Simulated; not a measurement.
# C2H7NSi: a spread of methods and bases

How do the results and run time of C2H7NSi respond when the settings are drawn wide?

The runs use an electronic-structure code, Gaussian basis; the settings change from run to run.

## Step 1: The geometry

The geometry comes from an earlier relaxation with PBE0-D4 in a triple-zeta def2 set; it is a stationary point, not always the lowest conformer.

SMILES `NC1C[SiH2]1`, 11 atoms, charge 0, spin multiplicity 1.

Atoms are counted from 1 here; the program's logs count them from 0.

Bond lengths: N1–C2 1.437 Å, N1–H5 1.011 Å, N1–H6 1.014 Å, C2–C3 1.539 Å, C2–Si4 1.862 Å, C2–H7 1.094 Å, C3–Si4 1.848 Å, C3–H8 1.085 Å, C3–H9 1.086 Å, Si4–H10 1.479 Å, Si4–H11 1.476 Å. Angles: C2–N1–H5 111.6°, C2–N1–H6 111.3°, H5–N1–H6 108.2°, N1–C2–C3 114.5°, N1–C2–Si4 118.4°, N1–C2–H7 118.0°, C3–C2–Si4 65.0°, C3–C2–H7 113.0°, Si4–C2–H7 116.4°, C2–C3–Si4 65.9°, C2–C3–H8 117.0°, C2–C3–H9 114.2°, Si4–C3–H8 120.5°, Si4–C3–H9 117.1°, H8–C3–H9 113.8°, C2–Si4–C3 49.0°, C2–Si4–H10 119.1°, C2–Si4–H11 118.9° and more.

## Step 2: B3LYP/ANO-RCC-VTZP

File in.yaml:

```yaml
crystal:
  periodic: [false, false, false]
  atoms:
    - {symbol: N, position_ang: [-1.337217, 0.826076, -0.314151]}
    - {symbol: C, position_ang: [0.048130, 0.587387, -0.015126]}
    - {symbol: C, position_ang: [0.296138, -0.519690, 1.025200]}
    - {symbol: Si, position_ang: [0.844954, -0.955872, -0.685052]}
    - {symbol: H, position_ang: [-1.450353, 1.288254, -1.205983]}
    - {symbol: H, position_ang: [-1.773953, 1.401479, 0.397493]}
    - {symbol: H, position_ang: [0.701428, 1.454152, 0.118637]}
    - {symbol: H, position_ang: [1.025095, -0.311653, 1.801261]}
    - {symbol: H, position_ang: [-0.607948, -0.996975, 1.390622]}
    - {symbol: H, position_ang: [2.288737, -0.939911, -1.005460]}
    - {symbol: H, position_ang: [0.030288, -1.890147, -1.486841]}
basis:
  gaussian: {orbitals: ANO-RCC-VTZP}
hamiltonian: {xc: {name: B3LYP}}
output: {forces: true}
```

Run with:

```bash
$ dft run in.yaml --threads 2 --pin off --events-out ev --progress --plain --max-ram 4352MiB
```

Output (excerpt; [...] marks lines left out):

```text
Functional definition: B3LYP
  name "B3LYP"
  cite "Stephens, Devlin, Chabalowski & Frisch, J. Phys. Chem. 98, 11623 (1994) doi:10.1021/j100096a001"
  cite "Becke, Phys. Rev. A 38, 3098 (1988) doi:10.1103/PhysRevA.38.3098"
  cite "Lee, Yang & Parr, Phys. Rev. B 37, 785 (1988) doi:10.1103/PhysRevB.37.785"
  cite "Vosko, Wilk & Nusair, Can. J. Phys. 58, 1200 (1980) doi:10.1139/p80-159"
[...]
1424 factors; their error is unknown
[...]
mean field -11575.22930939 eV, -425.3818311479 hartree, gradient 1.8e-5 eV, S^2 0.000000; 0 other end points of the search recorded, 0 dependent functions left out
[...]
reference -11575.22961934 eV, -425.3818425383 hartree; 20, 20 occupied and 202, 202 virtual orbitals, 1424 factors
Total energy: -11575.22961934 eV, -425.3818425383 hartree
Relativity: scalar
Atom 0 at    -1.337217     0.826076    -0.314151 Å, force    -0.236871     0.125476    -0.061210 eV/Å
Atom 1 at     0.048130     0.587387    -0.015126 Å, force     0.291655     0.148317    -0.006640 eV/Å
Atom 2 at     0.296138    -0.519690     1.025200 Å, force    -0.020851    -0.118001     0.311310 eV/Å
Atom 3 at     0.844954    -0.955872    -0.685052 Å, force     0.151663    -0.191384    -0.241436 eV/Å
Atom 4 at    -1.450353     1.288254    -1.205983 Å, force    -0.047943     0.015537    -0.002573 eV/Å
Atom 5 at    -1.773953     1.401479     0.397493 Å, force    -0.050733     0.010466    -0.010795 eV/Å
Atom 6 at     0.701428     1.454152     0.118637 Å, force    -0.076586    -0.049396    -0.009798 eV/Å
Atom 7 at     1.025095    -0.311653     1.801261 Å, force    -0.068010    -0.020648    -0.038862 eV/Å
Atom 8 at    -0.607948    -0.996975     1.390622 Å, force     0.084461     0.037636     0.006665 eV/Å
Atom 9 at     2.288737    -0.939911    -1.005460 Å, force    -0.086896    -0.009675     0.010089 eV/Å
Atom 10 at     0.030288    -1.890147    -1.486841 Å, force     0.060110     0.051672     0.043249 eV/Å
Dipole moment:     0.045887     0.234102     0.007425 e Å
```

It took 15 s on 2 threads of Arm Neoverse V1, shared host; peak memory 0.74 GiB.

Largest force 0.343 eV/Å, dipole 1.15 D.

## Step 3: CAM-B3LYP/def2-TZVPD

Set apart from the defaults: relativity set to scalar, high accuracy, the search for lower states set to full.

in.yaml, as its differences from that of step 2:

```diff
@@ -15,4 +15,6 @@
 basis:
-  gaussian: {orbitals: ANO-RCC-VTZP}
-hamiltonian: {xc: {name: B3LYP}}
+  gaussian: {orbitals: def2-TZVPD}
+hamiltonian: {xc: {name: CAM-B3LYP}, pseudopotentials: {relativity: scalar}}
+accuracy: high
+scf: {lower_state_search: full}
 output: {forces: true}
```

Launched as before.

Output (excerpt; [...] marks lines left out):

```text
Functional definition: CAM-B3LYP
  name "CAM-B3LYP"
  cite "Yanai, Tew & Handy, Chem. Phys. Lett. 393, 51 (2004) doi:10.1016/j.cplett.2004.06.011"
  cite "Iikura, Tsuneda, Yanai & Hirao, J. Chem. Phys. 115, 3540 (2001) doi:10.1063/1.1383587"
  cite "Becke, Phys. Rev. A 38, 3098 (1988) doi:10.1103/PhysRevA.38.3098"
  cite "Lee, Yang & Parr, Phys. Rev. B 37, 785 (1988) doi:10.1103/PhysRevB.37.785"
  cite "Vosko, Wilk & Nusair, Can. J. Phys. 58, 1200 (1980) doi:10.1139/p80-159"
[...]
  # Exact exchange under (alpha + beta erf(omega r))/r, Becke's under what is left of 1/r.
[...]
3669 factors; integrals over basis functions are off by at most 3.7e-9 eV
673 factors; integrals over basis functions are off by at most 1.7e-9 eV
[...]
mean field -11570.53987237 eV, -425.2094975159 hartree, gradient 3.5e-8 eV, S^2 0.000000; 0 other end points of the search recorded, 0 dependent functions left out
[...]
Atom 1 at     0.048130     0.587387    -0.015126 Å, force     0.306501    -0.142240    -0.088584 eV/Å
Atom 2 at     0.296138    -0.519690     1.025200 Å, force     0.052503    -0.129199    -0.015619 eV/Å
Atom 3 at     0.844954    -0.955872    -0.685052 Å, force    -0.026169     0.053508     0.056995 eV/Å
Atom 4 at    -1.450353     1.288254    -1.205983 Å, force    -0.044467    -0.015481     0.001005 eV/Å
Atom 5 at    -1.773953     1.401479     0.397493 Å, force    -0.039968    -0.026873    -0.019505 eV/Å
Atom 6 at     0.701428     1.454152     0.118637 Å, force    -0.115879    -0.050577    -0.000782 eV/Å
Atom 7 at     1.025095    -0.311653     1.801261 Å, force    -0.071900    -0.006384    -0.039030 eV/Å
Atom 8 at    -0.607948    -0.996975     1.390622 Å, force     0.071761     0.053118     0.004792 eV/Å
Atom 9 at     2.288737    -0.939911    -1.005460 Å, force    -0.159299    -0.010177     0.024952 eV/Å
Atom 10 at     0.030288    -1.890147    -1.486841 Å, force     0.101562     0.100253     0.079914 eV/Å
Dipole moment:     0.069467     0.224772    -0.006329 e Å
```

Run time: 32 s. Hardware: 2 threads of Arm Neoverse V1, shared host; peak memory 1.6 GiB.

Largest force 0.349 eV/Å, dipole 1.13 D.

## Step 4: wB97X-V/def2-mTZVPP

Options: atoms shaken by 0.08 Å, relativity set to scalar.

File in.yaml:

```yaml
crystal:
  periodic: [false, false, false]
  atoms:
    - {symbol: N, position_ang: [-1.449284, 0.815654, -0.322365]}
    - {symbol: C, position_ang: [0.058884, 0.442977, 0.034973]}
    - {symbol: C, position_ang: [0.368917, -0.602049, 1.008154]}
    - {symbol: Si, position_ang: [0.778874, -0.946009, -0.729917]}
    - {symbol: H, position_ang: [-1.316524, 1.229454, -1.040414]}
    - {symbol: H, position_ang: [-1.728468, 1.324170, 0.331976]}
    - {symbol: H, position_ang: [0.718876, 1.548961, 0.160896]}
    - {symbol: H, position_ang: [1.008725, -0.292672, 1.845674]}
    - {symbol: H, position_ang: [-0.621291, -1.048594, 1.339273]}
    - {symbol: H, position_ang: [2.165788, -0.987924, -0.868554]}
    - {symbol: H, position_ang: [-0.041549, -1.917125, -1.336983]}
basis:
  gaussian: {orbitals: def2-mTZVPP}
hamiltonian: {xc: {name: wB97X-V}, pseudopotentials: {relativity: scalar}}
output: {forces: true}
```

Same command.

Output (excerpt; [...] marks lines left out):

```text
Functional definition: wB97X-V
  name "wB97X-V"
  cite "Mardirossian & Head-Gordon, Phys. Chem. Chem. Phys. 16, 9904 (2014) doi:10.1039/C3CP54374A"
  cite "Becke, J. Chem. Phys. 107, 8554 (1997) doi:10.1063/1.475007"
  cite "Vydrov & Van Voorhis, J. Chem. Phys. 133, 244103 (2010) doi:10.1063/1.3521275"
[...]
      + integral(e_c_pw_opposite_spin*poly(b97_u_opposite, cos0, cos1)) + vv10(b, c)
1150 factors; integrals over basis functions are off by at most 1.5e-3 eV
317 factors; integrals over basis functions are off by at most 5.5e-6 eV
[...]
mean field -11566.71194119 eV, -425.0688236398 hartree, gradient 5.0e-5 eV, S^2 0.000000; 0 other end points of the search recorded, 0 dependent functions left out
[...]
reference -11566.71193935 eV, -425.0688235723 hartree; 20, 20 occupied and 104, 104 virtual orbitals, 1150 factors
Total energy: -11566.71193935 eV, -425.0688235723 hartree
[...]
Atom 1 at     0.058884     0.442977     0.034973 Å, force    -1.773507     7.801148    -0.676423 eV/Å
Atom 2 at     0.368917    -0.602049     1.008154 Å, force    -2.049256    -0.997653     2.595361 eV/Å
Atom 3 at     0.778874    -0.946009    -0.729917 Å, force     0.784530    -1.503516    -0.092206 eV/Å
Atom 4 at    -1.316524     1.229454    -1.040414 Å, force     1.384504     7.064892   -11.919716 eV/Å
Atom 5 at    -1.728468     1.324170     0.331976 Å, force    -3.333071     5.799379     7.145649 eV/Å
Atom 6 at     0.718876     1.548961     0.160896 Å, force    -1.711127    -3.432744    -0.372739 eV/Å
Atom 7 at     1.008725    -0.292672     1.845674 Å, force    -0.059457    -0.491641    -0.383054 eV/Å
Atom 8 at    -0.621291    -1.048594     1.339273 Å, force     1.356343     0.203432    -0.075295 eV/Å
Atom 9 at     2.165788    -0.987924    -0.868554 Å, force     1.775284    -0.020723    -0.762777 eV/Å
Atom 10 at    -0.041549    -1.917125    -1.336983 Å, force    -0.703590    -0.921382    -0.823538 eV/Å
Dipole moment:     0.148140     0.221885    -0.060847 e Å
```

Wall time 10 s (2 threads of Arm Neoverse V1, shared host).

Largest force 15.159 eV/Å, dipole 1.31 D.

## Step 5: LC-wPBE/def2-SVP

Options: charge -1, multiplicity 2, restricted open-shell orbitals, atoms shaken by 0.08 Å.

File in.yaml:

```yaml
crystal:
  periodic: [false, false, false]
  atoms:
    - {symbol: N, position_ang: [-1.387793, 0.720267, -0.380158]}
    - {symbol: C, position_ang: [-0.065734, 0.612768, 0.024447]}
    - {symbol: C, position_ang: [0.369845, -0.606198, 0.931560]}
    - {symbol: Si, position_ang: [0.886939, -0.879737, -0.548653]}
    - {symbol: H, position_ang: [-1.447460, 1.206571, -1.296011]}
    - {symbol: H, position_ang: [-1.813675, 1.426294, 0.403888]}
    - {symbol: H, position_ang: [0.664843, 1.493006, 0.029840]}
    - {symbol: H, position_ang: [1.121680, -0.405379, 1.876743]}
    - {symbol: H, position_ang: [-0.665122, -0.932207, 1.563234]}
    - {symbol: H, position_ang: [2.415649, -0.948305, -1.031317]}
    - {symbol: H, position_ang: [-0.050748, -1.990216, -1.634494]}
basis:
  gaussian: {orbitals: def2-SVP}
total_charge: -1
magnetization: {spin_polarized: false, initial_magnetization: 1}
hamiltonian: {xc: {name: LC-wPBE}}
output: {forces: true}
```

The command is unchanged.

Output (excerpt; [...] marks lines left out):

```text
Functional definition: LC-wPBE
  name "LC-wPBE"
  cite "Vydrov & Scuseria, J. Chem. Phys. 125, 234109 (2006) doi:10.1063/1.2409292"
  cite "Heyd & Scuseria, J. Chem. Phys. 120, 7274 (2004) doi:10.1063/1.1668634"
  cite "Ernzerhof & Perdew, J. Chem. Phys. 109, 3313 (1998) doi:10.1063/1.476928"
  cite "Perdew, Burke & Ernzerhof, Phys. Rev. Lett. 77, 3865 (1996) doi:10.1103/PhysRevLett.77.3865"
  parent pbe
[...]
1090 factors; their error is unknown
379 factors; integrals over basis functions are off by at most 2.0e-5 eV
[...]
mean field -11538.87076894 eV, -424.0456794308 hartree, gradient 1.4e-6 eV, S^2 0.750000; 6 other end points of the search recorded, 0 dependent functions left out
[...]
reference -11538.87076894 eV, -424.0456794311 hartree; 21, 20 occupied and 74, 75 virtual orbitals, 1090 factors
Total energy: -11538.87076894 eV, -424.0456794311 hartree
[...]
Atom 1 at    -0.065734     0.612768     0.024447 Å, force     4.411178    -1.772826    -1.017459 eV/Å
Atom 2 at     0.369845    -0.606198     0.931560 Å, force    -2.707369     2.625786     9.465760 eV/Å
Atom 3 at     0.886939    -0.879737    -0.548653 Å, force     2.291686    -2.349854    -8.274857 eV/Å
Atom 4 at    -1.447460     1.206571    -1.296011 Å, force    -0.044963    -0.297210     0.848805 eV/Å
Atom 5 at    -1.813675     1.426294     0.403888 Å, force     0.380162    -1.753367    -2.682012 eV/Å
Atom 6 at     0.664843     1.493006     0.029840 Å, force    -1.277633    -0.254107     0.516767 eV/Å
Atom 7 at     1.121680    -0.405379     1.876743 Å, force    -1.160559    -0.036398    -0.804185 eV/Å
Atom 8 at    -0.665122    -0.932207     1.563234 Å, force     1.345303    -0.136542    -0.975723 eV/Å
Atom 9 at     2.415649    -0.948305    -1.031317 Å, force    -1.151167    -0.378411     0.125277 eV/Å
Atom 10 at    -0.050748    -1.990216    -1.634494 Å, force     1.053386     0.986356     0.532134 eV/Å
Dipole moment:    -0.168734     0.834116    -0.056832 e Å
```

Run time: 12 s. Hardware: 2 threads of Arm Neoverse V1, shared host.

Largest force 10.189 eV/Å.

(Part 1 of 2 ends here.)
